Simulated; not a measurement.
**CH₄B₂FN: reading failed and doubtful runs**

Aim: try 3 inputs for CH₄B₂FN as typed, read how each ends, and find what has to change.

Computed with an electronic-structure code, Gaussian basis. Level: the settings change from run to run.

### Step 1. The geometry

The geometry comes from an earlier relaxation with PBE0-D4 in a triple-zeta def2 set; it is a stationary point, not always the lowest conformer.

SMILES `B/C=N\BF`, 9 atoms, charge 0, spin multiplicity 1.

Atoms are counted from 1 here; the program's logs count them from 0.

Bond lengths: B1–C2 1.535 Å, B1–H6 1.195 Å, B1–H7 1.192 Å, C2–N3 1.255 Å, C2–H8 1.089 Å, N3–B4 1.399 Å, B4–F5 1.330 Å, B4–H9 1.194 Å. Angles: C2–B1–H6 117.6°, C2–B1–H7 119.2°, H6–B1–H7 123.1°, B1–C2–N3 89.5°, B1–C2–H8 146.6°, N3–C2–H8 123.9°, C2–N3–B4 154.3°, N3–B4–F5 119.9°, N3–B4–H9 119.6°, F5–B4–H9 120.3°.

### Step 2. Attempt 1

Contents of in.yaml:

```yaml
crystal:
  periodic: [false, false, false]
  atoms:
    - {symbol: B, position_ang: [0.430739, -0.020607, -1.215643]}
    - {symbol: C, position_ang: [0.300933, -1.251357, -0.307345]}
    - {symbol: N, position_ang: [-0.081890, -0.506650, 0.627906]}
    - {symbol: B, position_ang: [-0.519267, 0.702877, 1.178467]}
    - {symbol: F, position_ang: [0.308425, 1.427832, 1.925711]}
    - {symbol: H, position_ang: [-0.535499, 0.315674, -1.832193]}
    - {symbol: H, position_ang: [1.454516, 0.590229, -1.224445]}
    - {symbol: H, position_ang: [0.391855, -2.333480, -0.223849]}
    - {symbol: H, position_ang: [-1.661413, 1.029081, 1.054390]}
basis:
  gaussian: {orbitals: cc-pVTZ-PP, fitting: {mean_field: cc-pVTZ-jkfit}}
hamiltonian: {xc: {name: wB97}}
output: {forces: true}
```

Launch:

```console
> dft run in.yaml --threads 2 --pin off --events-out ev --progress --plain --max-ram 4352MiB
```

Output:

```text
Functional definition: wB97
  name "wB97"
  cite "Chai & Head-Gordon, J. Chem. Phys. 128, 084106 (2008) doi:10.1063/1.2834918"
  cite "Becke, J. Chem. Phys. 107, 8554 (1997) doi:10.1063/1.475007"
  parameter omega = 0.4/bohr
  parameter cx1 = 1.13116
  parameter cx2 = -2.74915
  parameter cx3 = 12.0900
  parameter cx4 = -5.71642
  parameter css1 = -2.55352
  parameter css2 = 11.8926
  parameter css3 = -26.9452
  parameter css4 = 17.0927
  parameter cos1 = 3.99051
  parameter cos2 = -17.0066
  parameter cos3 = 1.07292
  parameter cos4 = 8.88211
  # The coefficients of nought are those of the uniform gas.
  exchange = spin_sum(e_x_unif_sr(omega)*poly(b97_u_x, 1, cx1, cx2, cx3, cx4)) + exact_x_lr(omega)
  correlation = spin_sum(e_c_pw_same_spin*poly(b97_u_same, 1, css1, css2, css3, css4))
      + integral(e_c_pw_opposite_spin*poly(b97_u_opposite, 1, cos1, cos2, cos3, cos4))
Error: <dir> the basis set cc-pVTZ-PP has no functions for B
```

Run time: 0.1 s. Hardware: 2 threads of AMD EPYC 7B13, shared host.

What is wrong: Refused before any calculation. The basis set is misnamed or doesn't suit the job. Fix: name an orbital basis set that the library holds for every element here.

### Step 3. Attempt 2

Contents of in.yaml:

```yaml
crystal:
  periodic: [false, false, false]
  atoms:
    - {symbol: B, position_ang: [0.430739, -0.020607, -1.215643]}
    - {symbol: C, position_ang: [0.300933, -1.251357, -0.307345]}
    - {symbol: N, position_ang: [-0.081890, -0.506650, 0.627906]}
    - {symbol: B, position_ang: [-0.519267, 0.702877, 1.178467]}
    - {symbol: F, position_ang: [0.308425, 1.427832, 1.925711]}
    - {symbol: H, position_ang: [-0.535499, 0.315674, -1.832193]}
    - {symbol: H, position_ang: [1.454516, 0.590229, -1.224445]}
    - {symbol: H, position_ang: [0.391855, -2.333480, -0.223849]}
    - {symbol: H, position_ang: [-1.661413, 1.029081, 1.054390]}
basis:
  gaussian: {orbitals: cc-pVDZ}
magnetization: {spin_polarized: true, initial_magnetization: 6}
hamiltonian: {xc: {name: wPBEh}}
accuracy: high
output: {forces: true}
```

The command is unchanged.

Output, shortened:

```text
Functional definition: wPBEh
  name "wPBEh"
  cite "Heyd, Scuseria & Ernzerhof, J. Chem. Phys. 118, 8207 (2003) doi:10.1063/1.1564060"
  cite "Krukau, Vydrov, Izmaylov & Scuseria, J. Chem. Phys. 125, 224106 (2006) doi:10.1063/1.2404663"
  cite "Heyd & Scuseria, J. Chem. Phys. 120, 7274 (2004) doi:10.1063/1.1668634"
  cite "Ernzerhof & Perdew, J. Chem. Phys. 109, 3313 (1998) doi:10.1063/1.476928"
  cite "Perdew, Burke & Ernzerhof, Phys. Rev. Lett. 77, 3865 (1996) doi:10.1103/PhysRevLett.77.3865"
  parent pbe
[...]
2096 factors; integrals over basis functions are off by at most 3.1e-9 eV
103 factors; integrals over basis functions are off by at most 1.3e-9 eV
[...]
mean field -6638.87538620 eV, -243.9741704515 hartree, gradient 4.9e-8 eV, S^2 12.012923; 4 other end points of the search recorded, 0 dependent functions left out
[...]
reference -6638.87538997 eV, -243.9741705900 hartree; 21, 15 occupied and 69, 75 virtual orbitals, 2096 factors
Total energy: -6638.87538997 eV, -243.9741705900 hartree
Atom 0 at     0.430739    -0.020607    -1.215643 Å, force     0.937913    -1.932735    -3.135205 eV/Å
Atom 1 at     0.300933    -1.251357    -0.307345 Å, force     1.931545    -3.616693    -4.643466 eV/Å
Atom 2 at    -0.081890    -0.506650     0.627906 Å, force    -2.987089    -0.286048     8.184469 eV/Å
Atom 3 at    -0.519267     0.702877     1.178467 Å, force     0.892196     0.828241     0.549493 eV/Å
Atom 4 at     0.308425     1.427832     1.925711 Å, force     0.741602     1.848527     1.399595 eV/Å
Atom 5 at    -0.535499     0.315674    -1.832193 Å, force    -0.558190     1.271209    -1.064392 eV/Å
Atom 6 at     1.454516     0.590229    -1.224445 Å, force     0.946661     1.412192    -0.613630 eV/Å
Atom 7 at     0.391855    -2.333480    -0.223849 Å, force     0.225493    -0.194294    -0.532350 eV/Å
Atom 8 at    -1.661413     1.029081     1.054390 Å, force    -2.130130     0.669601    -0.144513 eV/Å
Dipole moment:    -0.264405    -0.200264     0.087474 e Å
```

It took 11 s on 2 threads of AMD EPYC 7B13, shared host; peak memory 0.45 GiB.

**Diagnosis.** It ended without an error, which proves nothing about the input. The spin is set far too high for this molecule. It asks for 6 unpaired electrons; the ground state has 0. Its energy belongs to an excited spin state, not the ground state. Fix: set initial_magnetization back to that of the ground state.

### Step 4. Attempt 3

Contents of in.yaml:

```yaml
crystal:
  periodic: [true, true, true]
  atoms:
    - {symbol: B, position_ang: [0.430739, -0.020607, -1.215643]}
    - {symbol: C, position_ang: [0.300933, -1.251357, -0.307345]}
    - {symbol: N, position_ang: [-0.081890, -0.506650, 0.627906]}
    - {symbol: B, position_ang: [-0.519267, 0.702877, 1.178467]}
    - {symbol: F, position_ang: [0.308425, 1.427832, 1.925711]}
    - {symbol: H, position_ang: [-0.535499, 0.315674, -1.832193]}
    - {symbol: H, position_ang: [1.454516, 0.590229, -1.224445]}
    - {symbol: H, position_ang: [0.391855, -2.333480, -0.223849]}
    - {symbol: H, position_ang: [-1.661413, 1.029081, 1.054390]}
basis:
  gaussian: {orbitals: cc-pVDZ}
magnetization: {spin_polarized: true, initial_magnetization: 0}
hamiltonian: {xc: {name: PBE0-DH}}
accuracy: high
output: {forces: true}
```

The command is unchanged.

Output:

```text
Error: YAML parse error: error: line 2 column 3: crystal: missing field `lattice` (a structure is typed as `lattice` and `atoms`, a molecule's as `atoms` in Å alone, or read from a run's directory, `checkpoint`)
 --> <input>:2:3
  |
1 | crystal:
2 |   periodic: [true, true, true]
  |   ^ crystal: missing field `lattice` (a structure is typed as `lattice` and `atoms`, a molecule's as `atoms` in Å alone, or read from a run's directory, `checkpoint`)
3 |   atoms:
4 |     - {symbol: B, position_ang: [0.430739, -0.020607, -1.215643]}
  |
```

Run time: 0.05 s. Hardware: 2 threads of AMD EPYC 7B13, shared host.

**Diagnosis.** The program refused the input. The molecule is marked periodic without a cell. Fix: set periodic to false, or give a lattice.

### Step 5. Summary

| attempt | level | ended | cause | time |
| --- | --- | --- | --- | --- |
| 1 | wB97/cc-pVTZ-PP | refused | the basis set is misnamed or doesn't suit the job | 0.1 s |
| 2 | wPBEh/cc-pVDZ | converged | the spin is set far too high for this molecule | 11 s |
| 3 | PBE0-DH/cc-pVDZ | refused | the molecule is marked periodic without a cell | 0.05 s |

**Reading.** 2 refused, 1 converged. A refusal costs next to no computing time. The dangerous case is the input that converges on a wrong geometry, charge, spin, basis or grid: often only a look at the input shows it.
